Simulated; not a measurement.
# CrIr3: a trial structure relaxed, part 2 of 3

Aim: relax CrIr3 from this start, structure listed in a database for this formula (R-3m, No. 166), and see where it ends.

DFT PBE, scalar-relativistic, plane waves, PAW. The steps go on from the part before.

### 3 Full relaxation

File input.yaml:

```yaml
crystal:
  lattice:
    - [1.352988073, 0.7811480282, 8.8068217503]
    - [-1.352988073, 0.7811480282, 8.8068217503]
    - [0.0, -1.5622960563, 8.8068217503]
  atoms:
    - { symbol: Cr, position: [0.0, 0.0, 0.0] }
    - { symbol: Ir, position: [0.745516, 0.745516, 0.745516] }
    - { symbol: Ir, position: [0.5, 0.5, 0.5] }
    - { symbol: Ir, position: [0.254484, 0.254484, 0.254484] }
basis:
  ecutwfc: 420
kpoints:
  mp_grid: { grid: [18, 18, 18] }
hamiltonian:
  xc: pbe
scf:
  occupations: { method: gaussian, width: 0.1 }
output:
  forces: true
  stress: true
  eigenvalues: true
relax:
  adjacent_minimum: "off"
  f_tol: 0.01
  max_steps: 80
  cell: { stress_tol: 0.05 }
```

Launch:

```
> dft run input.yaml --threads 4 --pin off --max-ram 10240MiB --backend cpu --events-out ev --progress --plain --runs-dir out
```

Standard output:

```text
Warning: RAYON_NUM_THREADS=4 ignored (pool sized by the plan → 4); use --threads N
basis.fft_grid_basis auto: the FFT boxes are laid along the combinations [[1, 0, -1], [0, 1, -1], [0, 0, 1]] of the cell's own vectors, 2.706, 2.706 and 8.944 Å long. The dense box has 20×20×60 points. Along the cell's own vectors, as sized, it would have 60×60×60, 9.00 times as many. Of the 12 symmetry operations that the crystal satisfies within crystal.symmetry.tolerance (time reversal apart; of a slab, those that keep its plane) the dense box along the cell's own vectors carries 12, and the one as laid loses 8 of those. basis.fft_grid_basis: typed keeps the cell's own vectors: state it where this run's energies or levels are differenced outside the engine with another run's, or held beside a run that keeps those vectors.
Engine: dft, x86_64-unknown-linux-gnu
Pseudopotentials: kind: paw
Pseudopotential: Cr, paw, valence charge 14, recommended cutoff 420 eV (normal), Cr.paw
Pseudopotential: Ir, paw, valence charge 17, recommended cutoff 420 eV (normal), Ir.paw
Functional definition: PBE
  parameter kappa = 0.804
  parameter beta = 0.06672455060314922
  exchange = pbe_x(kappa = kappa, mu = beta*pi^2/3)
  correlation = pbe_c(beta = beta)
Crystal: 4 atoms, lattice volume = 55.847 Å³
Basis set: ecut = 420 eV, 1109 PW (Γ), FFT grids on a1−a3, a2−a3, a3, exchange–correlation on 40×40×120 points (8 copies of the dense FFT grid, shifted against one another)
Bands: 39, of which v1, the nominal top of the filled ones, is band 33 counted from 1 (32 counted from 0)
Symmetry: 12 space group operations
Space group: R-3m (ITA 166), of the structure as read, at distance tolerance 3.8e-5 Å
k-points: 580 of 5832
Non-local potential: Cr, projectors of the file, l = 0: 3, l = 1: 2, l = 2: 3, l = 3: 1
Non-local potential: Ir, projectors of the file, l = 0: 3, l = 1: 2, l = 2: 2, l = 3: 1
PAW form: soft (Blöchl's): semilocal exchange-correlation on the pseudo side does not see the compensation charge
PAW one-centre angular grid: Cr, 590 points (default); XC on 64 Gauss nodes
PAW one-centre angular grid: Ir, 590 points (default); XC on 64 Gauss nodes
Initial density: superposition of atomic densities (neutral atoms: chi_scale 0, normalization atom), corrected by the library's trained network
Initial wavefunctions: pseudopotential atomic-orbital guess
Functional: x = pbe(κ = 0.804, μ = 0.2195149727645171), c = pbe(β = 0.06672455060314922)
SCF iter   1: F=—  HF=-39183.971359 eV  |F-HF|=—  |Δ(HF+E_count)|=         —  Δρ=1.79e-2  dr2=6.50e-1  ethr=1.77e-3  ⟨swp⟩=4.7  Hψ=69757  notcnv=0
preconditioner: auto → Kerker (q_TF=auto, 2.798 Å⁻¹)  [metal: Δε(μ)=0.001 eV  Ē_g=5.347 eV  σ=0.100 eV  W_gap=0.00  n_scr=18 (ndim 8)  ℏωp=28.5 eV  f_vac=0.000  D(μ)=4.29/eV (n_scr^D=52)]
SCF iter   2: F=—  HF=-39183.963384 eV  |F-HF|=—  |Δ(HF+E_count)|=   7.97e-3  Δρ=8.40e-3  dr2=1.83e-1  ethr=1.00e-3  ⟨swp⟩=1.7  Hψ=27752  notcnv=0  defer=2
SCF iter   3: F=—  HF=-39183.959466 eV  |F-HF|=—  |Δ(HF+E_count)|=   3.92e-3  Δρ=1.08e-3  dr2=5.98e-3  ethr=2.82e-4  ⟨swp⟩=1.0  Hψ=22040  notcnv=0  defer=2
SCF iter   4: F=—  HF=-39183.959240 eV  |F-HF|=—  |Δ(HF+E_count)|=   2.26e-4  Δρ=3.40e-4  dr2=1.06e-4  ethr=9.20e-6  ⟨swp⟩=1.0  Hψ=22044  notcnv=0  defer=2
SCF iter   5: F=—  HF=-39183.959228 eV  |F-HF|=—  |Δ(HF+E_count)|=   1.27e-5  Δρ=7.68e-5  dr2=1.24e-5  ethr=1.63e-7  ⟨swp⟩=2.0  Hψ=30776  notcnv=0  defer=2
SCF iter   6: F=—  HF=-39183.959230 eV  |F-HF|=—  |Δ(HF+E_count)|=   2.34e-6  Δρ=2.61e-5  dr2=1.38e-6  ethr=1.90e-8  ⟨swp⟩=1.0  Hψ=22067  notcnv=0  defer=2
SCF iter   7: F=—  HF=-39183.959230 eV  |F-HF|=—  |Δ(HF+E_count)|=   7.88e-8  Δρ=1.36e-5  dr2=1.54e-7  ethr=2.12e-9  ⟨swp⟩=1.1  Hψ=22097  notcnv=0  defer=2
SCF iter   8: F=-39183.959230 eV  HF=-39183.959230 eV  |F-HF|=1.01e-8  |Δ(HF+E_count)|=   8.83e-9  Δρ=3.14e-6  dr2=1.21e-8  ethr=1.54e-10  ⟨swp⟩=5.3  Hψ=66758  notcnv=0
SCF 1 converged in 8 iterations: F = -39183.959230 eV  dr2 = 1.21e-8
relax step   1: F+E_penalty+E_count = -39183.95922986 eV  Δ(F+E_penalty+E_count) = +0.000e0 eV  max|allowed force component| = 1.475e-2 eV/Å  Δτ_max = 0.0000 Å  P = -1.985 GPa  Ω = 55.847 Å³  (8 SCF iters, dr2 threshold 1.00e-7 eV, accepted)
Crystal: 4 atoms, lattice volume = 54.997 Å³
Basis set: ecut = 420 eV, 1097 PW (Γ), FFT grids on a1−a3, a2−a3, a3, exchange–correlation on 40×40×120 points (8 copies of the dense FFT grid, shifted against one another)
Initial density: handed on by an earlier stage of this run
Initial wavefunctions: those handed on with the density
iter 1 solved again at ethr=5.79e-4 eV; its pass at ethr=3.10e-3 eV (dr2=3.76e-1 eV) is discarded
SCF iter   1: F=—  HF=-39183.965615 eV  |F-HF|=—  |Δ(HF+E_count)|=         —  Δρ=1.15e-2  dr2=3.74e-1  ethr=5.79e-4  ⟨swp⟩=1.0  Hψ=97015  notcnv=0
preconditioner: auto → Kerker (q_TF=auto, 2.805 Å⁻¹)  [metal: Δε(μ)=0.005 eV  Ē_g=5.403 eV  σ=0.100 eV  W_gap=0.03  n_scr=18 (ndim 8)  ℏωp=28.8 eV  f_vac=0.000  D(μ)=4.29/eV (n_scr^D=52)]
SCF iter   2: F=—  HF=-39183.959835 eV  |F-HF|=—  |Δ(HF+E_count)|=   5.78e-3  Δρ=5.56e-3  dr2=1.18e-1  ethr=5.76e-4  ⟨swp⟩=1.0  Hψ=22620  notcnv=0
SCF iter   3: F=—  HF=-39183.956844 eV  |F-HF|=—  |Δ(HF+E_count)|=   2.99e-3  Δρ=8.23e-4  dr2=4.14e-3  ethr=1.81e-4  ⟨swp⟩=1.0  Hψ=22620  notcnv=0
SCF iter   4: F=—  HF=-39183.956660 eV  |F-HF|=—  |Δ(HF+E_count)|=   1.83e-4  Δρ=3.34e-4  dr2=6.65e-5  ethr=6.37e-6  ⟨swp⟩=1.0  Hψ=22625  notcnv=0
SCF iter   5: F=—  HF=-39183.956663 eV  |F-HF|=—  |Δ(HF+E_count)|=   2.13e-6  Δρ=6.33e-5  dr2=5.70e-6  ethr=1.02e-7  ⟨swp⟩=2.0  Hψ=31003  notcnv=0
SCF iter   6: F=-39183.956662 eV  HF=-39183.956662 eV  |F-HF|=6.54e-8  |Δ(HF+E_count)|=   1.74e-7  Δρ=1.39e-5  dr2=1.25e-7  ethr=6.15e-10  ⟨swp⟩=3.2  Hψ=76857  notcnv=0
SCF 2 converged in 6 iterations: F = -39183.956662 eV  dr2 = 1.25e-7
relax step   2: F+E_penalty+E_count = -39183.95666230 eV  Δ(F+E_penalty+E_count) = +2.568e-3 eV  max|allowed force component| = 8.801e-2 eV/Å  Δτ_max = 0.0057 Å  P = +2.987 GPa  Ω = 54.997 Å³  energy of the carried Pulay correction = +4.415e-4 eV  (6 SCF iters, dr2 threshold 4.00e-7 eV, rejected (line search))
Crystal: 4 atoms, lattice volume = 55.511 Å³
iter 1 solved again at ethr=2.33e-4 eV; its pass at ethr=3.10e-3 eV (dr2=1.51e-1 eV) is discarded
SCF iter   1: F=—  HF=-39183.965125 eV  |F-HF|=—  |Δ(HF+E_count)|=         —  Δρ=7.29e-3  dr2=1.52e-1  ethr=2.33e-4  ⟨swp⟩=1.0  Hψ=73919  notcnv=0
preconditioner: auto → Kerker (q_TF=auto, 2.801 Å⁻¹)  [metal: Δε(μ)=0.003 eV  Ē_g=5.365 eV  σ=0.100 eV  W_gap=0.02  n_scr=18 (ndim 8)  ℏωp=28.6 eV  f_vac=0.000  D(μ)=4.33/eV (n_scr^D=58)]
SCF iter   2: F=—  HF=-39183.962806 eV  |F-HF|=—  |Δ(HF+E_count)|=   2.32e-3  Δρ=3.51e-3  dr2=4.72e-2  ethr=2.33e-4  ⟨swp⟩=1.0  Hψ=22620  notcnv=0
SCF iter   3: F=—  HF=-39183.961631 eV  |F-HF|=—  |Δ(HF+E_count)|=   1.17e-3  Δρ=4.91e-4  dr2=1.52e-3  ethr=7.26e-5  ⟨swp⟩=1.0  Hψ=22620  notcnv=0
SCF iter   4: F=—  HF=-39183.961563 eV  |F-HF|=—  |Δ(HF+E_count)|=   6.87e-5  Δρ=1.98e-4  dr2=2.49e-5  ethr=2.34e-6  ⟨swp⟩=1.0  Hψ=22627  notcnv=0
SCF iter   5: F=—  HF=-39183.961563 eV  |F-HF|=—  |Δ(HF+E_count)|=   3.42e-7  Δρ=3.86e-5  dr2=1.87e-6  ethr=3.83e-8  ⟨swp⟩=2.0  Hψ=30968  notcnv=0
SCF iter   6: F=—  HF=-39183.961565 eV  |F-HF|=—  |Δ(HF+E_count)|=   1.61e-6  Δρ=8.74e-6  dr2=5.14e-8  ethr=2.87e-9  ⟨swp⟩=1.1  Hψ=22655  notcnv=0
SCF iter   7: F=—  HF=-39183.961565 eV  |F-HF|=—  |Δ(HF+E_count)|=   7.57e-9  Δρ=2.66e-6  dr2=6.25e-9  ethr=7.91e-11  ⟨swp⟩=2.0  Hψ=32094  notcnv=0
SCF iter   8: F=—  HF=-39183.961565 eV  |F-HF|=—  |Δ(HF+E_count)|=  5.02e-10  Δρ=1.17e-6  dr2=1.37e-9  ethr=9.61e-12  ⟨swp⟩=1.3  Hψ=23234  notcnv=0
SCF iter   9: F=-39183.961565 eV  HF=-39183.961565 eV  |F-HF|=7.28e-12  |Δ(HF+E_count)|=  1.31e-10  Δρ=2.09e-7  dr2=1.91e-11  ethr=1.00e-12  ⟨swp⟩=3.1  Hψ=76903  notcnv=0
SCF 3 converged in 9 iterations: F = -39183.961565 eV  dr2 = 1.91e-11
relax step   3: F+E_penalty+E_count = -39183.96156455 eV  Δ(F+E_penalty+E_count) = -2.335e-3 eV  max|allowed force component| = 1.157e-2 eV/Å  Δτ_max = 0.0003 Å  P = -0.064 GPa  Ω = 55.511 Å³  energy of the carried Pulay correction = +1.738e-4 eV  (9 SCF iters, accepted)
Crystal: 4 atoms, lattice volume = 55.500 Å³
iter 1 solved again at ethr=4.82e-8 eV; its pass at ethr=3.10e-3 eV (dr2=3.13e-5 eV) is discarded
SCF iter   1: F=—  HF=-39183.961578 eV  |F-HF|=—  |Δ(HF+E_count)|=         —  Δρ=1.24e-4  dr2=3.10e-5  ethr=4.82e-8  ⟨swp⟩=1.0  Hψ=70473  notcnv=0
preconditioner: auto → Kerker (q_TF=auto, 2.801 Å⁻¹)  [metal: Δε(μ)=0.000 eV  Ē_g=5.353 eV  σ=0.100 eV  W_gap=0.00  n_scr=18 (ndim 8)  ℏωp=28.6 eV  f_vac=0.000  D(μ)=4.37/eV (n_scr^D=58)]
SCF iter   2: F=—  HF=-39183.961582 eV  |F-HF|=—  |Δ(HF+E_count)|=   4.25e-6  Δρ=6.58e-5  dr2=1.11e-5  ethr=4.77e-8  ⟨swp⟩=1.0  Hψ=22620  notcnv=0
SCF iter   3: F=—  HF=-39183.961579 eV  |F-HF|=—  |Δ(HF+E_count)|=   3.17e-6  Δρ=9.45e-6  dr2=4.04e-7  ethr=1.70e-8  ⟨swp⟩=1.0  Hψ=22620  notcnv=0
SCF iter   4: F=—  HF=-39183.961580 eV  |F-HF|=—  |Δ(HF+E_count)|=   8.41e-7  Δρ=3.76e-6  dr2=7.82e-9  ethr=6.21e-10  ⟨swp⟩=1.0  Hψ=22624  notcnv=0
iter 5 did not close the SCF: its close was put off for the readings that it lacked (scf_convergence_deferred on its scf_iter line)
SCF iter   5: F=-39183.961580 eV  HF=-39183.961580 eV  |F-HF|=3.86e-10  |Δ(HF+E_count)|=  6.69e-10  Δρ=6.08e-7  dr2=4.95e-10  ethr=1.20e-11  ⟨swp⟩=2.0  Hψ=31678  notcnv=0
SCF iter   6: F=-39183.961580 eV  HF=-39183.961580 eV  |F-HF|=1.46e-11  |Δ(HF+E_count)|=  1.46e-11  Δρ=1.58e-7  dr2=2.71e-11  ethr=1.00e-12  ⟨swp⟩=1.7  Hψ=49536  notcnv=0
SCF 4 converged in 6 iterations: F = -39183.961580 eV  dr2 = 2.71e-11
relax step   4: F+E_penalty+E_count = -39183.96157993 eV  Δ(F+E_penalty+E_count) = -1.538e-5 eV  max|allowed force component| = 3.251e-3 eV/Å  Δτ_max = 0.0005 Å  P = -0.000 GPa  Ω = 55.500 Å³  energy of the carried Pulay correction = +1.792e-4 eV  (6 SCF iters, dr2 threshold 1.04e-8 eV, accepted)
Initial wavefunctions: pseudopotential atomic-orbital guess (no wavefunctions were taken with the density)
iter 1 solved again at ethr=3.18e-8 eV; its pass at ethr=3.10e-3 eV (dr2=2.07e-5 eV) is discarded
SCF iter   1: F=—  HF=-39183.961395 eV  |F-HF|=—  |Δ(HF+E_count)|=         —  Δρ=1.92e-5  dr2=3.41e-8  ethr=3.18e-8  ⟨swp⟩=3.3  Hψ=129371  notcnv=0
preconditioner: auto → Kerker (q_TF=auto, 2.801 Å⁻¹)  [metal: Δε(μ)=0.000 eV  Ē_g=5.354 eV  σ=0.100 eV  W_gap=0.00  n_scr=18 (ndim 8)  ℏωp=28.6 eV  f_vac=0.000  D(μ)=4.37/eV (n_scr^D=58)]
SCF iter   2: F=—  HF=-39183.961397 eV  |F-HF|=—  |Δ(HF+E_count)|=   2.05e-6  Δρ=1.01e-5  dr2=8.85e-9  ethr=5.25e-11  ⟨swp⟩=2.0  Hψ=41019  notcnv=0
SCF iter   3: F=—  HF=-39183.961397 eV  |F-HF|=—  |Δ(HF+E_count)|=  5.68e-10  Δρ=6.26e-7  dr2=1.34e-10  ethr=1.36e-11  ⟨swp⟩=2.9  Hψ=39456  notcnv=0
iter 4 did not close the SCF: its close was put off for the readings that it lacked (scf_convergence_deferred on its scf_iter line)
SCF iter   4: F=-39183.961397 eV  HF=-39183.961397 eV  |F-HF|=7.28e-12  |Δ(HF+E_count)|=  2.18e-11  Δρ=1.07e-7  dr2=1.10e-11  ethr=1.00e-12  ⟨swp⟩=1.0  Hψ=22620  notcnv=0
iter 5 did not close the SCF: its close was put off for the readings that it lacked (scf_convergence_deferred on its scf_iter line)
SCF iter   5: F=-39183.961397 eV  HF=-39183.961397 eV  |F-HF|=7.28e-12  |Δ(HF+E_count)|=  7.28e-12  Δρ=4.04e-8  dr2=1.96e-12  ethr=1.00e-12  ⟨swp⟩=1.0  Hψ=22620  notcnv=0
iter 6 did not close the SCF: its close was put off for the readings that it lacked (scf_convergence_deferred on its scf_iter line)
SCF iter   6: F=-39183.961397 eV  HF=-39183.961397 eV  |F-HF|=1.46e-11  |Δ(HF+E_count)|=    0.00e0  Δρ=1.56e-8  dr2=3.33e-13  ethr=1.00e-12  ⟨swp⟩=1.0  Hψ=22620  notcnv=0
iter 7 did not close the SCF: its close was put off for the readings that it lacked (scf_convergence_deferred on its scf_iter line)
SCF iter   7: F=-39183.961397 eV  HF=-39183.961397 eV  |F-HF|=7.28e-12  |Δ(HF+E_count)|=    0.00e0  Δρ=2.13e-9  dr2=1.47e-15  ethr=1.00e-12  ⟨swp⟩=1.0  Hψ=22620  notcnv=0
SCF iter   8: F=-39183.961397 eV  HF=-39183.961397 eV  |F-HF|=2.18e-11  |Δ(HF+E_count)|=  7.28e-12  Δρ=4.78e-10  dr2=1.11e-16  ethr=1.00e-12  ⟨swp⟩=1.0  Hψ=47560  notcnv=0
SCF 5 converged in 8 iterations: F = -39183.961397 eV  dr2 = 1.11e-16
relax step   5: F+E_penalty+E_count = -39183.96139736 eV  Δ(F+E_penalty+E_count) = +1.826e-4 eV  max|allowed force component| = 3.240e-3 eV/Å  Δτ_max = 0.0000 Å  P = +0.003 GPa  Ω = 55.500 Å³  stress off target by 5.10e-3 GPa  SCF on the basis re-selected at this cell (its energy is not comparable with the rows above)  (8 SCF iters)
basis re-selected at this cell: Δ(F+E_penalty+E_count) = +1.826e-4 eV, ΔP = +0.004 GPa vs the last step (what re-selecting the basis moved, of the pressure what is left beyond the Pulay correction that the steps carried, after the strain that the cell walked since its last selection, with what the two solves' SCF thresholds leave and, on support functions, any second-order correction that the steps lacked; it is no measure of the basis error at this ecutwfc). This SCF's stress stands 5.10e-3 GPa from its target on what of the cell is left free (relax.cell.stress_tol is 5.00e-2 GPa) and its largest allowed force component is 3.24e-3 eV/Å (relax.f_tol is 1.00e-2 eV/Å): within both
SCF converged after 8 iterations
Free energy (F): -39183.961397 eV
Harris-Foulkes:  -39183.961397 eV  (|F-HF|=2.18e-11)
Internal energy: -39183.939551 eV  (E = F + TS)
E sigma→0 (E₀):  -39183.950474 eV
Entropy (-TS):   -0.021846 eV (-5.461 meV/atom)
Fermi energy:    23.527906 eV
--- Per-component energies (eV) ---
  E_band       = -438.109007
  E_kinetic    = 2209.836729
  E_local      = -4502.062319  (includes V_loc(G=0)·N_el)
  E_nonlocal   = 295.893871
  E_hartree    = 1785.250532
  E_xc         = -943.709192
  E_vxc        = -1078.654393  (∫ρ·V_xc dr)
  E_paw        = -28864.311811  (= ΣΔE_a)
  E_vpaw       = -933.624525  (= ΣTr[D̂ρ^β])
  E_aug_tail   = 0.000567  (compensation charges beyond the density's cutoff)
  E_ewald      = -9164.837929
  E_smearing   = -0.021846  (= −TS)
  E_closure    = 0.000000  (closes the sum)
  Σ components = -39183.961397   (vs F -39183.961397, Δ=0.00e0)
--- Forces (eV/Å), atoms counted from 1 ---
  atom   1  Cr    -0.00000000     0.00000000     0.00000000
  atom   2  Ir    -0.00000000    -0.00000000    -0.00324005
  atom   3  Ir     0.00000000     0.00000000    -0.00000000
  atom   4  Ir     0.00000000     0.00000000     0.00324005
  max |Σ_I F_I| component: 1.97e-31 eV/Å
--- Stress (GPa, compression-positive) ---
        0.005097       0.000000       0.000000
        0.000000       0.005097      -0.000000
        0.000000      -0.000000       0.000188
  P = ⅓ Tr σ = 0.0035 GPa (0.035 kbar)
--- Band table (eV; the first three rows and the last of 580) ---
  k-point 0: bands = ["-69.1147", "-69.1128", "-68.9777", "-48.2823", "-26.1264", "-25.9562", "-25.6981", "-25.6981", "-25.6929", "-25.6929", "-25.6718", "-25.5550", "-25.5550", "-19.6762", "-19.3783", "-19.3783", "13.1916", "14.8439", "15.4721", "17.5349", "19.4809", "19.5073", "19.9625", "19.9625", "20.2546", "20.2546", "20.2680", "20.2680", "21.9936", "21.9936", "22.2373", "22.8794", "22.8794", "23.1832", "23.1832", "23.3860", "23.8161", "23.8161", "25.1040"]
  k-point 1: bands = ["-69.1132", "-69.1114", "-68.9763", "-48.2804", "-26.1211", "-25.9549", "-25.7194", "-25.7171", "-25.7030", "-25.6976", "-25.6655", "-25.5736", "-25.5594", "-19.6747", "-19.3901", "-19.3811", "13.3162", "14.9671", "15.5965", "17.6022", "19.4034", "19.4580", "19.8697", "20.0593", "20.1888", "20.2066", "20.3389", "20.3693", "21.8640", "22.0015", "22.1056", "22.7319", "22.7700", "23.0315", "23.2618", "23.4113", "23.8684", "23.9702", "25.0992"]
  k-point 2: bands = ["-69.1090", "-69.1073", "-68.9724", "-48.2751", "-26.1058", "-25.9516", "-25.7802", "-25.7727", "-25.7173", "-25.7113", "-25.6616", "-25.6265", "-25.5721", "-19.6705", "-19.4238", "-19.3891", "13.6784", "15.3175", "15.9512", "17.7831", "19.1653", "19.3263", "19.6218", "19.9999", "20.0927", "20.3386", "20.5816", "20.6668", "21.4772", "21.8848", "22.0135", "22.3446", "22.4815", "23.1026", "23.3641", "23.4027", "23.9979", "24.3928", "25.0870"]
  k-point 579: bands = ["-69.1146", "-69.1129", "-68.9777", "-48.2823", "-26.1183", "-25.9693", "-25.6979", "-25.6979", "-25.6931", "-25.6931", "-25.6667", "-25.5549", "-25.5549", "-19.6762", "-19.3783", "-19.3783", "13.4801", "14.2226", "15.6640", "17.4826", "19.3464", "20.0646", "20.0646", "20.1227", "20.1227", "20.3110", "20.3110", "20.8286", "21.7793", "21.9523", "21.9523", "22.4558", "22.5522", "22.5522", "23.6953", "23.6953", "23.8919", "23.8919", "24.8576"]
--- Relaxed structure (4 steps of the walk, 3 accepted, 1 SCFs on fresh bases) ---
  F+E_penalty+E_count = -39183.96139736 eV   max|allowed force component| = 3.240e-3 eV/Å   (the final SCF, on the basis selected at the relaxed cell)
  cell:  # Å, volume = 55.5003 Å³
    - [1.3503845140654895, 0.7796448627218394, 8.785965912280869]
    - [-1.3503845140654895, 0.7796448627218394, 8.785965912280869]
    - [1.2322367951877614e-33, -1.559289725393799, 8.785965912285294]
  atoms:
    - { symbol: Cr, position: [-1.0259113173833483e-21, -1.0259113173833212e-21, -1.0259113174635048e-21] }
    - { symbol: Ir, position: [0.7455061651401277, 0.7455061651401277, 0.7455061651401275] }
    - { symbol: Ir, position: [0.5, 0.5, 0.49999999999999983] }
    - { symbol: Ir, position: [0.2544938348598721, 0.2544938348598721, 0.25449383485987204] }
```

It took 75 s on 4 threads of Intel Xeon Platinum 8488C (Sapphire Rapids), shared host; peak memory 1.2 GiB.

Step by step:

| step | E - E(step 1) (eV/cell) | largest force component (eV/Å) | pressure (GPa) | volume (Å³) |
| --- | --- | --- | --- | --- |
| 1 | 0.0000 | 0.0147 | -1.99 | 55.85 |
| 2 | 0.0026 | 0.0880 | 2.99 | 55.00 |
| 3 | -0.0023 | 0.0116 | -0.06 | 55.51 |
| 4 | -0.0024 | 0.0033 | 0.00 | 55.50 |
| 5 | -0.0022 | 0.0032 | 0.00 | 55.50 |

Step 1 is the start. Step 5 repeats the geometry before it on a plane-wave basis chosen anew for that cell, so its energy need not be comparable with the rows above. Step 2 was tried and not accepted.

Lengths and angles in the start's conventional setting:

|  | before | after | change |
| --- | --- | --- | --- |
| a (Å) | 2.706 | 2.701 | -0.2 % |
| b (Å) | 2.706 | 2.701 | -0.2 % |
| c (Å) | 26.420 | 26.358 | -0.2 % |
| volume (Å³/atom) | 13.96 | 13.88 | -0.6 % |
| shortest distance (Å) | 2.604 | 2.598 | -0.2 % |
| space group (0.01 Å) | R-3m | R-3m | same |

Forces and stress were held to the start's 12 operations: a distortion of lower symmetry was not tested.

(Continued in part 3 of 3.)
